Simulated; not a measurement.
# C2H5AlF2O: single points with varied inputs, part 2 of 2

Gaussian basis; the settings change from run to run. The steps go on from the part before.

### 7 B2PLYP/aug-pcseg-2

Options: coordinates scaled by 0.96, finite nuclei, high accuracy.

in.yaml reads:

```yaml
crystal:
  periodic: [false, false, false]
  atoms:
    - {symbol: C, position_ang: [0.337155, -0.742240, 1.074770]}
    - {symbol: C, position_ang: [0.283346, -0.914491, -0.365365]}
    - {symbol: O, position_ang: [0.225353, 0.260659, -1.026918]}
    - {symbol: Al, position_ang: [-0.552328, 1.648882, -0.912149]}
    - {symbol: F, position_ang: [-0.201382, 2.809688, -1.908228]}
    - {symbol: F, position_ang: [-1.678972, 1.915925, 0.154612]}
    - {symbol: H, position_ang: [0.401900, -1.673160, 1.554314]}
    - {symbol: H, position_ang: [-0.523015, -0.255000, 1.428216]}
    - {symbol: H, position_ang: [1.178220, -0.177487, 1.348409]}
    - {symbol: H, position_ang: [-0.547831, -1.504923, -0.627268]}
    - {symbol: H, position_ang: [1.140434, -1.422475, -0.700524]}
basis:
  gaussian: {orbitals: aug-pcseg-2, nuclear_model: gaussian}
hamiltonian: {xc: {name: B2PLYP}}
accuracy: high
output: {forces: true}
```

Run with:

```
$ dft run in.yaml --threads 4 --pin off --events-out ev --progress --plain --max-ram 10444MiB
```

Log:

```text
Functional definition: B2PLYP
  name "B2PLYP"
  cite "Grimme, J. Chem. Phys. 124, 034108 (2006) doi:10.1063/1.2148954"
  cite "Becke, Phys. Rev. A 38, 3098 (1988) doi:10.1103/PhysRevA.38.3098"
  cite "Lee, Yang & Parr, Phys. Rev. B 37, 785 (1988) doi:10.1103/PhysRevB.37.785"
  parameter a = 0.53
  parameter c = 0.27
  exchange = (1 - a)*b88_x + a*exact_x
  correlation = (1 - c)*lyp_c + c*(mp2_os + mp2_ss)
6037 factors; integrals over basis functions are off by at most 3.3e-9 eV
mean field evaluation 1: about -16213.7090 eV, gradient 7.5e1 eV
mean field evaluation 2: about -16213.7823 eV, gradient 7.5e1 eV
mean field evaluation 4: about -16223.4497 eV, gradient 7.2e0 eV
mean field evaluation 8: about -16223.5446 eV, gradient 6.4e-1 eV
mean field evaluation 16: about -16223.5453 eV, gradient 1.2e-4 eV
mean field -16223.54525124 eV, -596.2042912690 hartree, gradient 2.6e-8 eV, S^2 0.000000; 0 other end points of the search recorded, 0 dependent functions left out
10 core orbitals not correlated: weight in the atoms' cores, before any rotation towards them, 0.999 or more for the frozen orbitals, at most 0.000 for the correlated occupied ones
reference -16223.54528466 eV, -596.2042924973 hartree; 18, 18 occupied and 367, 367 virtual orbitals, 6037 factors
second order -36.86981985 eV of doubles, -0.00000000 eV of singles
the calculation of the forces begins
Total energy: -16233.50013602 eV, -596.5701265371 hartree
Atom 0 at     0.337155    -0.742240     1.074770 Å, force     0.014375    -0.044479     0.663029 eV/Å
Atom 1 at     0.283346    -0.914491    -0.365365 Å, force     0.190696    -1.025965    -0.214058 eV/Å
Atom 2 at     0.225353     0.260659    -1.026918 Å, force     0.975759     0.123777    -1.396389 eV/Å
Atom 3 at    -0.552328     1.648882    -0.912149 Å, force    -0.013623     0.151681    -0.070573 eV/Å
Atom 4 at    -0.201382     2.809688    -1.908228 Å, force     0.609537     2.058377    -1.752195 eV/Å
Atom 5 at    -1.678972     1.915925     0.154612 Å, force    -1.921965     0.440942     1.816498 eV/Å
Atom 6 at     0.401900    -1.673160     1.554314 Å, force     0.096231    -1.336708     0.769213 eV/Å
Atom 7 at    -0.523015    -0.255000     1.428216 Å, force    -1.231048     0.696135     0.570856 eV/Å
Atom 8 at     1.178220    -0.177487     1.348409 Å, force     1.228773     0.825861     0.446477 eV/Å
Atom 9 at    -0.547831    -1.504923    -0.627268 Å, force    -1.173165    -0.968682    -0.382214 eV/Å
Atom 10 at     1.140434    -1.422475    -0.700524 Å, force     1.224431    -0.920939    -0.450644 eV/Å
Dipole moment:     0.082580    -0.416551     0.180082 e Å
```

Wall time 2.3 min (4 threads of AMD EPYC 7B13, shared host); peak memory 5.8 GiB.

Largest force 2.771 eV/Å, dipole 2.22 D.

### 8 HSE06/ANO-RCC-VTZP

Set apart from the defaults: charge -1, multiplicity 2, density fitting with def2-universal-jkfit.

in.yaml reads:

```yaml
crystal:
  periodic: [false, false, false]
  atoms:
    - {symbol: C, position_ang: [0.351203, -0.773167, 1.119552]}
    - {symbol: C, position_ang: [0.295152, -0.952595, -0.380588]}
    - {symbol: O, position_ang: [0.234743, 0.271520, -1.069706]}
    - {symbol: Al, position_ang: [-0.575342, 1.717585, -0.950155]}
    - {symbol: F, position_ang: [-0.209773, 2.926759, -1.987737]}
    - {symbol: F, position_ang: [-1.748929, 1.995755, 0.161054]}
    - {symbol: H, position_ang: [0.418646, -1.742875, 1.619077]}
    - {symbol: H, position_ang: [-0.544808, -0.265625, 1.487725]}
    - {symbol: H, position_ang: [1.227313, -0.184882, 1.404593]}
    - {symbol: H, position_ang: [-0.570658, -1.567628, -0.653404]}
    - {symbol: H, position_ang: [1.187953, -1.481745, -0.729712]}
basis:
  gaussian: {orbitals: ANO-RCC-VTZP, fitting: {mean_field: def2-universal-jkfit}}
total_charge: -1
magnetization: {spin_polarized: true, initial_magnetization: 1}
hamiltonian: {xc: {name: HSE06}}
```

Launched as before.

Log:

```text
Functional definition: HSE06
  name "HSE06"
  cite "Heyd, Scuseria & Ernzerhof, J. Chem. Phys. 118, 8207 (2003) doi:10.1063/1.1564060"
  cite "Krukau, Vydrov, Izmaylov & Scuseria, J. Chem. Phys. 125, 224106 (2006) doi:10.1063/1.2404663"
  cite "Heyd & Scuseria, J. Chem. Phys. 120, 7274 (2004) doi:10.1063/1.1668634"
  cite "Ernzerhof & Perdew, J. Chem. Phys. 109, 3313 (1998) doi:10.1063/1.476928"
  cite "Perdew, Burke & Ernzerhof, Phys. Rev. Lett. 77, 3865 (1996) doi:10.1103/PhysRevLett.77.3865"
  parent pbe
  parameter a = 0.25
  parameter omega = 0.11/bohr
  # The whole range is PBE's own exchange, as in plane waves. The composition of these papers is wPBEh.
  exchange = pbe_x - a*pbe_x_sr(omega) + a*exact_x_sr(omega)
  correlation = pbe_c
599 factors; integrals over basis functions are off by at most 9.9e-1 eV
599 factors; integrals over basis functions are off by at most 3.0e-7 eV
mean field evaluation 1: about -16242.9511 eV, gradient 3.6e1 eV
mean field evaluation 2: about -16236.3525 eV, gradient 5.4e1 eV
mean field evaluation 4: about -16248.4295 eV, gradient 4.0e0 eV
mean field evaluation 8: about -16248.4910 eV, gradient 2.2e-1 eV
mean field evaluation 16: about -16248.4913 eV, gradient 7.1e-4 eV
mean field evaluation 32: about -16248.4345 eV, gradient 1.4e0 eV
mean field -16248.49133679 eV, -597.1210430040 hartree, gradient 9.0e-6 eV, S^2 0.751582; 7 other end points of the search recorded, 0 dependent functions left out
reference -16248.49140003 eV, -597.1210453279 hartree; 29, 28 occupied and 225, 226 virtual orbitals, 599 factors
Total energy: -16248.49140003 eV, -597.1210453279 hartree
Relativity: scalar
```

Run time: 18 s. Hardware: 4 threads of AMD EPYC 7B13, shared host; peak memory 1.1 GiB.

⟨S²⟩ 0.752.

### 9 LC-wPBE/aug-cc-pVDZ

Options: charge -1, multiplicity 2, restricted open-shell orbitals, atoms shaken by 0.03 Å.

in.yaml reads:

```yaml
crystal:
  periodic: [false, false, false]
  atoms:
    - {symbol: C, position_ang: [0.298681, -0.752512, 1.108005]}
    - {symbol: C, position_ang: [0.281149, -0.929700, -0.388638]}
    - {symbol: O, position_ang: [0.216636, 0.319524, -1.071753]}
    - {symbol: Al, position_ang: [-0.560719, 1.727923, -0.955210]}
    - {symbol: F, position_ang: [-0.177151, 2.937876, -1.952532]}
    - {symbol: F, position_ang: [-1.743169, 1.997709, 0.171262]}
    - {symbol: H, position_ang: [0.450522, -1.733141, 1.571419]}
    - {symbol: H, position_ang: [-0.505547, -0.295769, 1.526516]}
    - {symbol: H, position_ang: [1.233526, -0.192923, 1.441142]}
    - {symbol: H, position_ang: [-0.562226, -1.581521, -0.609222]}
    - {symbol: H, position_ang: [1.231848, -1.484367, -0.765507]}
basis:
  gaussian: {orbitals: aug-cc-pVDZ}
total_charge: -1
magnetization: {spin_polarized: false, initial_magnetization: 1}
hamiltonian: {xc: {name: LC-wPBE}}
```

Launched as before.

Log:

```text
Functional definition: LC-wPBE
  name "LC-wPBE"
  cite "Vydrov & Scuseria, J. Chem. Phys. 125, 234109 (2006) doi:10.1063/1.2409292"
  cite "Heyd & Scuseria, J. Chem. Phys. 120, 7274 (2004) doi:10.1063/1.1668634"
  cite "Ernzerhof & Perdew, J. Chem. Phys. 109, 3313 (1998) doi:10.1063/1.476928"
  cite "Perdew, Burke & Ernzerhof, Phys. Rev. Lett. 77, 3865 (1996) doi:10.1103/PhysRevLett.77.3865"
  parent pbe
  parameter omega = 0.4/bohr
  exchange = pbe_x_sr(omega) + exact_x_lr(omega)
  correlation = pbe_c
1649 factors; their error is unknown
863 factors; integrals over basis functions are off by at most 1.2e-5 eV
mean field evaluation 1: about -16226.7209 eV, gradient 4.4e1 eV
mean field evaluation 2: about -16226.3810 eV, gradient 5.0e1 eV
mean field evaluation 4: about -16231.1043 eV, gradient 2.4e0 eV
mean field evaluation 8: about -16231.1497 eV, gradient 2.7e-1 eV
mean field evaluation 16: about -16231.1019 eV, gradient 2.6e-2 eV
mean field evaluation 32: about -16231.1020 eV, gradient 4.6e-5 eV
mean field -16231.10204203 eV, -596.4819982084 hartree, gradient 1.0e-5 eV, S^2 0.750000; 6 other end points of the search recorded, 0 dependent functions left out
reference -16231.10204204 eV, -596.4819982088 hartree; 29, 28 occupied and 158, 159 virtual orbitals, 1649 factors
Total energy: -16231.10204204 eV, -596.4819982088 hartree
```

Wall time 14 s (4 threads of AMD EPYC 7B13, shared host); peak memory 0.94 GiB.

### 10 CAM-B3LYP/cc-pVTZ

This run has charge +1, multiplicity 2, density fitting with cc-pVTZ-jkfit.

in.yaml reads:

```yaml
crystal:
  periodic: [false, false, false]
  atoms:
    - {symbol: C, position_ang: [0.351203, -0.773167, 1.119552]}
    - {symbol: C, position_ang: [0.295152, -0.952595, -0.380588]}
    - {symbol: O, position_ang: [0.234743, 0.271520, -1.069706]}
    - {symbol: Al, position_ang: [-0.575342, 1.717585, -0.950155]}
    - {symbol: F, position_ang: [-0.209773, 2.926759, -1.987737]}
    - {symbol: F, position_ang: [-1.748929, 1.995755, 0.161054]}
    - {symbol: H, position_ang: [0.418646, -1.742875, 1.619077]}
    - {symbol: H, position_ang: [-0.544808, -0.265625, 1.487725]}
    - {symbol: H, position_ang: [1.227313, -0.184882, 1.404593]}
    - {symbol: H, position_ang: [-0.570658, -1.567628, -0.653404]}
    - {symbol: H, position_ang: [1.187953, -1.481745, -0.729712]}
basis:
  gaussian: {orbitals: cc-pVTZ, fitting: {mean_field: cc-pVTZ-jkfit}}
total_charge: 1
magnetization: {spin_polarized: true, initial_magnetization: 1}
hamiltonian: {xc: {name: CAM-B3LYP}}
```

Same command.

Log:

```text
Functional definition: CAM-B3LYP
  name "CAM-B3LYP"
  cite "Yanai, Tew & Handy, Chem. Phys. Lett. 393, 51 (2004) doi:10.1016/j.cplett.2004.06.011"
  cite "Iikura, Tsuneda, Yanai & Hirao, J. Chem. Phys. 115, 3540 (2001) doi:10.1063/1.1383587"
  cite "Becke, Phys. Rev. A 38, 3098 (1988) doi:10.1103/PhysRevA.38.3098"
  cite "Lee, Yang & Parr, Phys. Rev. B 37, 785 (1988) doi:10.1103/PhysRevB.37.785"
  cite "Vosko, Wilk & Nusair, Can. J. Phys. 58, 1200 (1980) doi:10.1139/p80-159"
  parameter alpha = 0.19
  parameter beta = 0.46
  parameter omega = 0.33/bohr
  parameter ac = 0.81
  # Exact exchange under (alpha + beta erf(omega r))/r, Becke's under what is left of 1/r.
  exchange = (1 - alpha - beta)*b88_x + beta*b88_x_sr(omega) + alpha*exact_x + beta*exact_x_lr(omega)
  correlation = (1 - ac)*vwn5_c + ac*lyp_c
666 factors; integrals over basis functions are off by at most 8.4e-1 eV
666 factors; integrals over basis functions are off by at most 1.9e-6 eV
mean field evaluation 1: about -16213.2375 eV, gradient 7.1e1 eV
mean field evaluation 2: about -16199.8846 eV, gradient 1.0e2 eV
mean field evaluation 4: about -16228.7036 eV, gradient 3.6e0 eV
mean field evaluation 8: about -16228.8117 eV, gradient 2.8e-1 eV
mean field evaluation 16: about -16228.8203 eV, gradient 9.0e-2 eV
mean field evaluation 32: about -16228.8099 eV, gradient 1.7e0 eV
mean field -16228.82816675 eV, -596.3984348331 hartree, gradient 3.7e-6 eV, S^2 0.755265; 2 other end points of the search recorded, 0 dependent functions left out
reference -16228.82830355 eV, -596.3984398604 hartree; 28, 27 occupied and 226, 227 virtual orbitals, 666 factors
Total energy: -16228.82830355 eV, -596.3984398604 hartree
```

Wall time 14 s (4 threads of AMD EPYC 7B13, shared host); peak memory 0.97 GiB.

⟨S²⟩ 0.755.

### 11 The runs in one table

```
              level  charge  multiplicity  geometry  functions  energy (eV)     time
 r2SCAN0/cc-pVTZ-DK       0             1   relaxed        254   -16255.034    3.7 s
     PBE0/def2-SVPD      -1             2    scaled        173   -16216.578    4.4 s
     wB97/def2-SVPD       0             1   relaxed        173   -16228.406    3.4 s
 B3LYP5/aug-pcseg-2       0             1   relaxed        395   -16238.581      6 s
     r2SCAN0/STO-3G       0             1   relaxed         39   -16019.535    0.6 s
 B2PLYP/aug-pcseg-2       0             1    scaled        395   -16233.500  2.3 min
 HSE06/ANO-RCC-VTZP      -1             2   relaxed        254   -16248.491     18 s
LC-wPBE/aug-cc-pVDZ      -1             2    shaken        187   -16231.102     14 s
  CAM-B3LYP/cc-pVTZ       1             2   relaxed        254   -16228.828     14 s
```

### 12 Summary of results

What follows sums up all 2 parts.

| quantity | value |
| --- | --- |
| runs | 9 |
| quickest | r2SCAN0/STO-3G, 0.6 s |
| slowest | B2PLYP/aug-pcseg-2, 2.3 min |
| spread of total energies, same state and geometry | 235.5 eV |

B2PLYP/aug-pcseg-2 took 234 times as long as r2SCAN0/STO-3G. The jobs differ in tasks and options as well as level. Total energies at one charge and spin differ by 235 eV between levels, so only differences within one level mean anything. Some of these runs are scalar-relativistic and others not, which shifts the totals of all-electron atoms past neon by several eV an atom and more; core potentials, where a basis has them, take the core out of the total altogether.
